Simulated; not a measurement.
# Pt: which structure is lowest

2 trial structures of Pt are relaxed, then compared.

The COD entry's cell or inner coordinates are ideal or old and differ from later refinements, so a difference from it is no clean test against experiment.

Program: an electronic-structure code. Level of theory: DFT r2SCAN, scalar-relativistic, plane waves, PAW. These are calculated values, not measurements.

**1. Starting point**

It takes space group Fm-3m (No. 225, cubic). The conventional cell has a = 3.916 Å, b = 3.916 Å, c = 3.916 Å, α = 90.00°, β = 90.00°, γ = 90.00°. Pt (site symmetry m-3m) is surrounded by 12 Pt at 2.77 Å.

Coordinates:

```
Pt
1.0
     0.00000    1.95790    1.95790
     1.95790    0.00000    1.95790
     1.95790    1.95790    0.00000
Pt
1
Direct
  0.00000 0.00000 0.00000
```

This is candidate A: structure reported for this formula (Fm-3m, No. 225).

**2. Probe: one point at the start (candidate A)**

The input, input.yaml:

```yaml
crystal:
  lattice:
    - [0.0, 1.9579, 1.9579]
    - [1.9579, 0.0, 1.9579]
    - [1.9579, 1.9579, 0.0]
  atoms:
    - { symbol: Pt, position: [0.0, 0.0, 0.0] }
basis:
  ecutwfc: 500
kpoints:
  mp_grid: { grid: [8, 8, 8] }
hamiltonian:
  xc: r2scan
scf:
  occupations: { method: gaussian, width: 0.1 }
  lower_state_search: "off"
output:
  forces: true
  stress: true
  eigenvalues: true
```

What it wrote (excerpt; [...] marks lines left out):

```text
Warning: RAYON_NUM_THREADS=1 ignored (pool sized by the plan → 1); use --threads N
[...]
Pseudopotentials: kind: paw
Pseudopotential: Pt, paw, valence charge 18, recommended cutoff 500 eV (meta_gga), Pt.paw
Functional definition: r2SCAN
[...]
Crystal: 1 atoms, lattice volume = 15.011 Å³
Basis set: ecut = 500 eV, 339 PW (Γ), exchange–correlation on 96×96×96 points (64 copies of the dense FFT grid, shifted against one another)
Bands: 13, of which v1, the nominal top of the filled ones, is band 9 counted from 1 (8 counted from 0)
Symmetry: 48 space group operations
Space group: Fm-3m (ITA 225), of the structure as read, at distance tolerance 2.5e-5 Å
k-points: 29 of 512
[...]
SCF converged after 6 iterations
Free energy (F): -12536.766824 eV
[...]
E sigma→0 (E₀):  -12536.762667 eV
Entropy (-TS):   -0.008314 eV (-8.314 meV/atom)
Fermi energy:    23.196554 eV
[...]
--- Forces (eV/Å), atoms counted from 1 ---
  atom   1  Pt    -0.00000000    -0.00000000     0.00000000
[...]
--- Stress (GPa, compression-positive) ---
        4.607185       0.000000      -0.000000
       -0.000000       4.607185       0.000000
        0.000000       0.000000       4.607185
  P = ⅓ Tr σ = 4.6072 GPa (46.072 kbar)
--- Band table (eV; the first three rows and the last of 29) ---
  k-point 0: bands = ["-77.3713", "-30.7332", "-30.7332", "-30.7332", "12.7331", "19.2880", "19.2880", "19.2880", "21.4679", "21.4679", "38.6092", "43.7979", "43.7979"]
[...]
```

Run time: 1.2 s. Hardware: 1 thread of an x86-64 CPU, shared host; peak memory 0.46 GiB.

From the probe: pressure 4.6 GPa, largest force 0.00 eV/Å, gap on this mesh none (metal). Stress or forces are large, so a loose relaxation on a coarse mesh comes first.

**3. Rough relaxation on the coarse mesh (candidate A)**

Changes to input.yaml since step 2:

```diff
@@ -20 +20,6 @@
   eigenvalues: true
+relax:
+  adjacent_minimum: "off"
+  f_tol: 0.04
+  max_steps: 70
+  cell: { stress_tol: 0.4 }
```

What it wrote:

```text
Warning: RAYON_NUM_THREADS=1 ignored (pool sized by the plan → 1); use --threads N
Engine: dft, x86_64-unknown-linux-gnu
[... 3 set-up lines as earlier in the session ...]
  parameter k0 = 0.174
  parameter k1 = 0.065
  parameter a1 = 4.9479
  exchange = r2scan_x(k0 = k0, k1 = k1, a1 = a1)
  correlation = r2scan_c
Crystal: 1 atoms, lattice volume = 15.011 Å³
Basis set: ecut = 500 eV, 339 PW (Γ), exchange–correlation on 96×96×96 points (64 copies of the dense FFT grid, shifted against one another)
Bands: 13, of which v1, the nominal top of the filled ones, is band 9 counted from 1 (8 counted from 0)
[... 2 set-up lines as earlier in the session ...]
k-points: 29 of 512
Non-local potential: Pt, projectors of the file, l = 0: 3, l = 1: 2, l = 2: 2, l = 3: 1
PAW form: soft (Blöchl's): semilocal exchange-correlation on the pseudo side does not see the compensation charge
PAW frozen core: Pt, regenerated for the run's functional (the file was generated under x = pbe(κ = 0.804, μ = 0.2195149727645171), c = pbe(β = 0.06672455060314922))
PAW one-centre angular grid: Pt, 590 points (default); XC on 160 Gauss nodes
Initial density: superposition of atomic densities (neutral atoms: chi_scale 0, normalization atom), corrected by the library's trained network
Initial wavefunctions: pseudopotential atomic-orbital guess
Functional: x = r2scan, c = r2scan; τ floored in thin density (d = 2e-4 eV/Å³)
SCF iter   1: F=-12536.761268 eV  HF=-12536.758411 eV  |F-HF|=2.86e-3  |Δ(HF+E_count)|=         —  Δρ=1.03e-2  dr2=1.04e-2  dr2_τ=1.16e-2  ethr=1.77e-3  ⟨swp⟩=4.9  Hψ=2157  notcnv=0
preconditioner: auto → none  [metal: Δε(μ)=0.023 eV  Ē_g=14.902 eV  σ=0.100 eV  W_gap=0.13  n_scr=8 (ndim 8)  ℏωp=30.3 eV  f_vac=0.000  D(μ)=1.75/eV (n_scr^D=26)  sad-step TF]
SCF iter   2: F=-12536.766193 eV  HF=-12536.766305 eV  |F-HF|=1.13e-4  |Δ(HF+E_count)|=   7.89e-3  Δρ=5.19e-3  dr2=2.16e-3  dr2_τ=3.60e-4  ethr=5.76e-5  ⟨swp⟩=2.6  Hψ=908  notcnv=0  defer=1
SCF iter   3: F=-12536.766812 eV  HF=-12536.766793 eV  |F-HF|=1.94e-5  |Δ(HF+E_count)|=   4.87e-4  Δρ=8.55e-4  dr2=5.84e-5  dr2_τ=4.94e-6  ethr=1.20e-5  ⟨swp⟩=2.0  Hψ=628  notcnv=0  defer=1
SCF iter   4: F=-12536.766823 eV  HF=-12536.766824 eV  |F-HF|=5.59e-7  |Δ(HF+E_count)|=   3.06e-5  Δρ=1.26e-4  dr2=1.75e-6  dr2_τ=2.66e-7  ethr=3.24e-7  ⟨swp⟩=2.0  Hψ=530  notcnv=0  defer=1
iter 5 did not close the SCF: its close was put off for the readings that it lacked (scf_convergence_deferred on its scf_iter line)
SCF iter   5: F=-12536.766824 eV  HF=-12536.766824 eV  |F-HF|=6.17e-8  |Δ(HF+E_count)|=   1.24e-7  Δρ=2.62e-5  dr2=3.76e-8  dr2_τ=8.58e-9  ethr=9.70e-9  ⟨swp⟩=2.6  Hψ=604  notcnv=0  defer=1
SCF iter   6: F=-12536.766824 eV  HF=-12536.766824 eV  |F-HF|=6.92e-9  |Δ(HF+E_count)|=   6.64e-8  Δρ=1.23e-5  dr2=1.05e-8  dr2_τ=9.49e-10  ethr=2.09e-10  ⟨swp⟩=2.6  Hψ=1339  notcnv=0
SCF 1 converged in 6 iterations: F = -12536.766824 eV  dr2 = 1.05e-8
relax step   1: F+E_penalty+E_count = -12536.76682372 eV  Δ(F+E_penalty+E_count) = +0.000e0 eV  max|allowed force component| = 0.000e0 eV/Å  Δτ_max = 0.0000 Å  P = +4.607 GPa  Ω = 15.011 Å³  (6 SCF iters, dr2 threshold 1.00e-7 eV, accepted)
Crystal: 1 atoms, lattice volume = 15.686 Å³
Basis set: ecut = 500 eV, 411 PW (Γ), exchange–correlation on 96×96×96 points (64 copies of the dense FFT grid, shifted against one another)
Initial density: handed on by an earlier stage of this run
Initial wavefunctions: those handed on with the density
iter 1 solved again at ethr=4.00e-5 eV; its pass at ethr=3.10e-3 eV (dr2=7.19e-3 eV) is discarded
SCF iter   1: F=-12536.752540 eV  HF=-12536.690588 eV  |F-HF|=6.20e-2  |Δ(HF+E_count)|=         —  Δρ=7.08e-3  dr2=7.95e-3  dr2_τ=6.95e-2  ethr=4.00e-5  ⟨swp⟩=1.0  Hψ=2870  notcnv=0
preconditioner: auto → none  [metal: Δε(μ)=0.051 eV  Ē_g=14.316 eV  σ=0.100 eV  W_gap=0.27  n_scr=8 (ndim 8)  ℏωp=29.6 eV  f_vac=0.000  D(μ)=2.08/eV (n_scr^D=26)]
SCF iter   2: F=-12536.757515 eV  HF=-12536.761844 eV  |F-HF|=4.33e-3  |Δ(HF+E_count)|=   7.13e-2  Δρ=6.11e-3  dr2=5.45e-3  dr2_τ=1.24e-3  ethr=4.00e-5  ⟨swp⟩=2.0  Hψ=721  notcnv=0
SCF iter   3: F=-12536.759766 eV  HF=-12536.760237 eV  |F-HF|=4.70e-4  |Δ(HF+E_count)|=   1.61e-3  Δρ=2.32e-3  dr2=6.70e-4  dr2_τ=8.61e-5  ethr=3.03e-5  ⟨swp⟩=1.8  Hψ=657  notcnv=0
SCF iter   4: F=-12536.759994 eV  HF=-12536.760131 eV  |F-HF|=1.37e-4  |Δ(HF+E_count)|=   1.06e-4  Δρ=1.10e-3  dr2=1.99e-4  dr2_τ=1.40e-5  ethr=3.72e-6  ⟨swp⟩=2.2  Hψ=719  notcnv=0
SCF iter   5: F=-12536.760055 eV  HF=-12536.760092 eV  |F-HF|=3.79e-5  |Δ(HF+E_count)|=   3.81e-5  Δρ=5.86e-4  dr2=5.66e-5  dr2_τ=1.97e-6  ethr=1.11e-6  ⟨swp⟩=1.0  Hψ=493  notcnv=0
SCF iter   6: F=-12536.760071 eV  HF=-12536.760079 eV  |F-HF|=7.39e-6  |Δ(HF+E_count)|=   1.39e-5  Δρ=2.56e-4  dr2=1.08e-5  dr2_τ=5.05e-7  ethr=3.14e-7  ⟨swp⟩=1.6  Hψ=449  notcnv=0
SCF iter   7: F=-12536.760075 eV  HF=-12536.760076 eV  |F-HF|=1.56e-6  |Δ(HF+E_count)|=   2.32e-6  Δρ=1.17e-4  dr2=2.24e-6  dr2_τ=1.31e-7  ethr=5.99e-8  ⟨swp⟩=1.3  Hψ=415  notcnv=0
SCF iter   8: F=-12536.760075 eV  HF=-12536.760076 eV  |F-HF|=1.66e-7  |Δ(HF+E_count)|=   5.53e-7  Δρ=3.82e-5  dr2=2.39e-7  dr2_τ=1.45e-8  ethr=1.25e-8  ⟨swp⟩=2.1  Hψ=514  notcnv=0
SCF iter   9: F=-12536.760076 eV  HF=-12536.760076 eV  |F-HF|=8.47e-9  |Δ(HF+E_count)|=   6.30e-8  Δρ=8.69e-6  dr2=1.21e-8  dr2_τ=7.93e-10  ethr=5.56e-10  ⟨swp⟩=4.0  Hψ=1227  notcnv=0
SCF 2 converged in 9 iterations: F = -12536.760076 eV  dr2 = 1.21e-8
relax step   2: F+E_penalty+E_count = -12536.76007557 eV  Δ(F+E_penalty+E_count) = +6.748e-3 eV  max|allowed force component| = 0.000e0 eV/Å  Δτ_max = 0.0000 Å  P = -7.027 GPa  Ω = 15.686 Å³  energy of the carried Pulay correction = -2.989e-4 eV  (9 SCF iters, dr2 threshold 1.00e-7 eV, rejected (line search))
Crystal: 1 atoms, lattice volume = 15.271 Å³
Basis set: ecut = 500 eV, 387 PW (Γ), exchange–correlation on 96×96×96 points (64 copies of the dense FFT grid, shifted against one another)
iter 1 solved again at ethr=9.50e-6 eV; its pass at ethr=3.10e-3 eV (dr2=1.71e-3 eV) is discarded
SCF iter   1: F=-12536.768772 eV  HF=-12536.746028 eV  |F-HF|=2.27e-2  |Δ(HF+E_count)|=         —  Δρ=3.21e-3  dr2=1.50e-3  dr2_τ=2.58e-2  ethr=9.50e-6  ⟨swp⟩=1.4  Hψ=2755  notcnv=0
preconditioner: auto → none  [metal: Δε(μ)=0.016 eV  Ē_g=14.703 eV  σ=0.100 eV  W_gap=0.09  n_scr=8 (ndim 8)  ℏωp=30.0 eV  f_vac=0.000  D(μ)=1.69/eV (n_scr^D=14)]
SCF iter   2: F=-12536.769849 eV  HF=-12536.770267 eV  |F-HF|=4.18e-4  |Δ(HF+E_count)|=   2.42e-2  Δρ=2.12e-3  dr2=5.48e-4  dr2_τ=1.67e-4  ethr=8.34e-6  ⟨swp⟩=2.1  Hψ=707  notcnv=0
SCF iter   3: F=-12536.770090 eV  HF=-12536.770105 eV  |F-HF|=1.54e-5  |Δ(HF+E_count)|=   1.62e-4  Δρ=8.01e-4  dr2=4.93e-5  dr2_τ=9.32e-6  ethr=3.05e-6  ⟨swp⟩=2.7  Hψ=684  notcnv=0
SCF iter   4: F=-12536.770101 eV  HF=-12536.770114 eV  |F-HF|=1.29e-5  |Δ(HF+E_count)|=   8.85e-6  Δρ=3.44e-4  dr2=1.87e-5  dr2_τ=1.26e-6  ethr=2.74e-7  ⟨swp⟩=2.0  Hψ=739  notcnv=0
SCF iter   5: F=-12536.770090 eV  HF=-12536.770092 eV  |F-HF|=1.76e-6  |Δ(HF+E_count)|=   2.21e-5  Δρ=1.30e-4  dr2=2.66e-6  dr2_τ=8.16e-8  ethr=1.04e-7  ⟨swp⟩=2.2  Hψ=666  notcnv=0
SCF iter   6: F=-12536.770092 eV  HF=-12536.770092 eV  |F-HF|=2.10e-7  |Δ(HF+E_count)|=   3.33e-7  Δρ=4.41e-5  dr2=3.07e-7  dr2_τ=1.34e-8  ethr=1.48e-8  ⟨swp⟩=2.4  Hψ=661  notcnv=0
SCF iter   7: F=-12536.770105 eV  HF=-12536.770105 eV  |F-HF|=3.09e-8  |Δ(HF+E_count)|=   1.32e-5  Δρ=1.68e-5  dr2=4.43e-8  dr2_τ=2.44e-9  ethr=1.71e-9  ⟨swp⟩=2.2  Hψ=515  notcnv=0
SCF iter   8: F=-12536.770105 eV  HF=-12536.770105 eV  |F-HF|=2.34e-9  |Δ(HF+E_count)|=   1.20e-8  Δρ=4.64e-6  dr2=3.36e-9  dr2_τ=1.96e-10  ethr=2.46e-10  ⟨swp⟩=2.4  Hψ=518  notcnv=0
SCF iter   9: F=-12536.770105 eV  HF=-12536.770105 eV  |F-HF|=6.55e-11  |Δ(HF+E_count)|=  9.28e-10  Δρ=7.43e-7  dr2=8.42e-11  dr2_τ=5.11e-12  ethr=3.56e-12  ⟨swp⟩=4.0  Hψ=1265  notcnv=0
SCF 3 converged in 9 iterations: F = -12536.770105 eV  dr2 = 8.42e-11
relax step   3: F+E_penalty+E_count = -12536.77010530 eV  Δ(F+E_penalty+E_count) = -3.282e-3 eV  max|allowed force component| = 0.000e0 eV/Å  Δτ_max = 0.0000 Å  P = -0.331 GPa  Ω = 15.271 Å³  energy of the carried Pulay correction = -1.168e-4 eV  (9 SCF iters, accepted)
Initial wavefunctions: pseudopotential atomic-orbital guess (no wavefunctions were taken with the density)
iter 1 solved again at ethr=1.76e-9 eV; its pass at ethr=3.10e-3 eV (dr2=3.17e-7 eV) is discarded
SCF iter   1: F=-12536.770244 eV  HF=-12536.770208 eV  |F-HF|=3.57e-5  |Δ(HF+E_count)|=         —  Δρ=2.29e-4  dr2=2.15e-7  dr2_τ=6.62e-7  ethr=1.76e-9  ⟨swp⟩=3.8  Hψ=3397  notcnv=0
preconditioner: auto → none  [metal: Δε(μ)=0.026 eV  Ē_g=14.677 eV  σ=0.100 eV  W_gap=0.14  n_scr=8 (ndim 8)  ℏωp=30.0 eV  f_vac=0.000  D(μ)=1.73/eV (n_scr^D=26)]
SCF iter   2: F=-12536.770244 eV  HF=-12536.770234 eV  |F-HF|=1.02e-5  |Δ(HF+E_count)|=   2.58e-5  Δρ=1.14e-4  dr2=5.30e-8  dr2_τ=6.50e-7  ethr=1.19e-9  ⟨swp⟩=2.0  Hψ=515  notcnv=0
SCF iter   3: F=-12536.770244 eV  HF=-12536.770244 eV  |F-HF|=5.05e-7  |Δ(HF+E_count)|=   9.71e-6  Δρ=2.59e-5  dr2=7.16e-9  dr2_τ=3.39e-8  ethr=2.94e-10  ⟨swp⟩=2.0  Hψ=533  notcnv=0
SCF iter   4: F=-12536.770244 eV  HF=-12536.770244 eV  |F-HF|=4.49e-9  |Δ(HF+E_count)|=   5.07e-7  Δρ=2.74e-6  dr2=3.54e-10  dr2_τ=2.09e-10  ethr=3.56e-12  ⟨swp⟩=2.9  Hψ=1494  notcnv=0
SCF 4 converged in 4 iterations: F = -12536.770244 eV  dr2 = 3.54e-10
relax step   4: F+E_penalty+E_count = -12536.77024407 eV  Δ(F+E_penalty+E_count) = -1.388e-4 eV  max|allowed force component| = 0.000e0 eV/Å  Δτ_max = 0.0000 Å  P = -0.324 GPa  Ω = 15.271 Å³  stress off target by 3.24e-1 GPa  SCF on the basis re-selected at this cell (its energy is not comparable with the rows above)  (4 SCF iters)
basis re-selected at this cell: Δ(F+E_penalty+E_count) = -1.388e-4 eV, ΔP = +0.007 GPa vs the last step (what re-selecting the basis moved, of the pressure what is left beyond the Pulay correction that the steps carried, after the strain that the cell walked since its last selection, with what the two solves' SCF thresholds leave and, on support functions, any second-order correction that the steps lacked; it is no measure of the basis error at this ecutwfc). This SCF's stress stands 3.24e-1 GPa from its target on what of the cell is left free (relax.cell.stress_tol is 4.00e-1 GPa) and its largest allowed force component is 0.00e0 eV/Å (relax.f_tol is 4.00e-2 eV/Å): within both
SCF converged after 4 iterations
Free energy (F): -12536.770244 eV
Harris-Foulkes:  -12536.770244 eV  (|F-HF|=4.49e-9)
Internal energy: -12536.761593 eV  (E = F + TS)
E sigma→0 (E₀):  -12536.765919 eV
Entropy (-TS):   -0.008651 eV (-8.651 meV/atom)
Fermi energy:    22.663405 eV
--- Per-component energies (eV) ---
  E_band       = -153.789324
  E_kinetic    = 637.565025
  E_local      = -1480.902663  (includes V_loc(G=0)·N_el)
  E_nonlocal   = 201.790566
  E_hartree    = 550.674926
  E_xc         = -250.197235
  E_vxc        = -337.660149  (∫ρ·V_xc dr)
  E_paw        = -9479.753060  (= ΣΔE_a)
  E_vpaw       = -297.503717  (= ΣTr[D̂ρ^β])
  E_aug_tail   = 0.000150  (compensation charges beyond the density's cutoff)
  E_vtau       = 21.571849  (kinetic-family band-sum trace: ∫τ·v_τ [+ j·A + Jᵃ·Aᵃ] dr)
  E_ewald      = -2715.707809
  E_core_change = -0.231494  (= ΣΔE_core)
  E_smearing   = -0.008651  (= −TS)
  E_closure    = 0.000000  (closes the sum)
  Σ components = -12536.770244   (vs F -12536.770244, Δ=0.00e0)
--- Forces (eV/Å), atoms counted from 1 ---
  atom   1  Pt    -0.00000000     0.00000000     0.00000000
  max |Σ_I F_I| component: 1.07e-31 eV/Å
--- Stress (GPa, compression-positive) ---
       -0.324056      -0.000000      -0.000000
       -0.000000      -0.324056      -0.000000
       -0.000000      -0.000000      -0.324056
  P = ⅓ Tr σ = -0.3241 GPa (-3.241 kbar)
--- Band table (eV; the first three rows and the last of 29) ---
  k-point 0: bands = ["-77.8375", "-31.2111", "-31.2111", "-31.2111", "12.3992", "18.8645", "18.8645", "18.8645", "20.9815", "20.9815", "38.1253", "43.2148", "43.2148"]
  k-point 1: bands = ["-77.8323", "-31.2838", "-31.2216", "-31.2216", "13.0301", "18.6233", "19.0875", "19.0875", "20.8845", "20.8845", "39.0110", "40.7517", "44.1496"]
  k-point 2: bands = ["-77.8198", "-31.4572", "-31.2467", "-31.2467", "14.4930", "18.5510", "19.2286", "19.2286", "21.1919", "21.1919", "36.7199", "39.8656", "46.2057"]
  k-point 28: bands = ["-77.7902", "-31.5345", "-31.5345", "-31.3981", "16.9990", "18.1024", "18.1024", "20.6422", "23.2156", "30.1977", "31.3775", "31.3775", "35.3130"]
--- Relaxed structure (3 steps of the walk, 2 accepted, 1 SCFs on fresh bases) ---
  F+E_penalty+E_count = -12536.77024407 eV   max|allowed force component| = 0.000e0 eV/Å   (the final SCF, on the basis selected at the relaxed cell)
  cell:  # Å, volume = 15.2711 Å³
    - [5.350140634540369e-34, 1.9691556819684148, 1.9691556819684148]
    - [1.9691556819684148, 3.057223219737354e-34, 1.9691556819684148]
    - [1.9691556819684148, 1.9691556819684148, -1.2738430082238977e-34]
  atoms:
    - { symbol: Pt, position: [0.0, 0.0, 0.0] }
```

It took 4.2 s on 1 thread of an x86-64 CPU, shared host; peak memory 0.45 GiB.

The steps of the relaxation:

| step | E - E(step 1) (eV/cell) | largest force component (eV/Å) | pressure (GPa) | volume (Å³) |
| --- | --- | --- | --- | --- |
| 1 | 0.0000 | 0.0000 | 4.61 | 15.01 |
| 2 | 0.0067 | 0.0000 | -7.03 | 15.69 |
| 3 | -0.0033 | 0.0000 | -0.33 | 15.27 |
| 4 | -0.0034 | 0.0000 | -0.32 | 15.27 |

Step 1 is the start. Step 4 repeats the geometry before it on a plane-wave basis chosen anew for that cell, so its energy need not be comparable with the rows above. The walk judges its steps with a correction for the finite basis (Pulay term) that this column leaves out, so accepted steps can climb here and lower ones be refused.

Lengths and angles in the start's conventional setting:

|  | before | after | change |
| --- | --- | --- | --- |
| a (Å) | 3.916 | 3.938 | +0.6 % |
| b (Å) | 3.916 | 3.938 | +0.6 % |
| c (Å) | 3.916 | 3.938 | +0.6 % |
| volume (Å³/atom) | 15.01 | 15.27 | +1.7 % |
| shortest distance (Å) | 2.769 | 2.785 | +0.6 % |
| space group (0.01 Å) | Fm-3m | Fm-3m | same |

The run keeps the 48 symmetry operations of the start, so it could not have lowered the symmetry.

(Continued in part 2 of 3.)
